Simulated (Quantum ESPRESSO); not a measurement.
# CaTiF6: single point with PBE

Crystal: CaTiF6.

```
Ti Ca F
1.0
     2.88550    1.66594    4.71200
    -2.88550    1.66594    4.71200
     0.00000   -3.33189    4.71200
Ti Ca F
1 1 6
Direct
  0.00651 0.99579 0.99580
  0.50023 0.49987 0.49995
  0.76718 0.76790 0.26941
  0.27371 0.76397 0.75677
  0.76067 0.28514 0.76832
  0.73521 0.23170 0.22887
  0.23967 0.22917 0.71962
  0.24061 0.71327 0.24145
```

The cell isn't the ideal one: atoms moved at random, drawn with an rms of 0.05 Å.

```json
{
  "Program": "Quantum ESPRESSO 7.5",
  "Task": "single point",
  "Functional": "PBE",
  "Potentials or basis": "SSSP 1.3 efficiency PBE",
  "Cutoff": "748 eV",
  "Density cutoff": "5987 eV",
  "k mesh": "6 × 6 × 6",
  "Occupations": "fermi-dirac, width 0.05 eV",
  "Spin": "no spin polarisation",
  "Mixing beta": "0.5",
  "Most SCF iterations": "120",
  "SCF threshold": "1.6e-09 Ry"
}
```

```json
{
 "Pressure": "0.7 GPa",
 "Largest force": "2.211 eV/Å",
 "Band gap on the k mesh": "3.76 eV, direct"
}
```

Forces on the atoms (eV/Å):
```
Ti  -0.305 -0.155  0.095
Ca   0.496  0.117 -0.069
F    0.071  1.561 -0.201
F   -1.591 -1.013  0.184
F    1.653 -0.813 -0.145
F    1.387  0.685  0.326
F    0.105 -1.594  0.161
F   -1.816  1.211 -0.352
```

Stress tensor (GPa, compression positive):
```
-1.95  0.36 -0.23
 0.36 -1.68  0.12
-0.23  0.12  5.82
```

Levels at points of the mesh, in eV from the valence-band top:
```tsv
k point	band 28	band 29	band 30	band 31	band 32	band 33	band 34	band 35	band 36	band 37
(0.00, 0.00, 0.00)	-0.49	-0.46	-0.23	-0.19	0.00	3.76	3.97	4.00	6.05	6.25
(0.00, 0.00, -0.50)	-0.62	-0.43	-0.35	-0.29	-0.20	3.87	4.06	4.17	6.25	6.43
(0.00, -0.50, -0.50)	-0.69	-0.66	-0.46	-0.38	-0.13	3.83	4.05	4.19	5.99	6.19
(-0.50, -0.50, -0.50)	-0.70	-0.66	-0.37	-0.31	-0.09	3.82	4.05	4.08	6.31	6.53
(-0.50, 0.00, 0.00)	-0.61	-0.43	-0.39	-0.23	-0.22	3.87	4.06	4.16	6.24	6.45
(0.00, -0.50, 0.00)	-0.59	-0.40	-0.37	-0.29	-0.20	3.88	4.07	4.14	6.18	6.51
(0.50, 0.00, 0.50)	-0.66	-0.62	-0.52	-0.37	-0.18	3.85	4.04	4.17	5.94	6.24
(-0.50, -0.50, 0.00)	-0.71	-0.63	-0.48	-0.42	-0.09	3.82	4.05	4.19	6.00	6.17
```

Run time: 15 min on 1 thread of Arm Neoverse V1, on a shared host, peak memory 1 GiB.

A k mesh can miss the band edges.
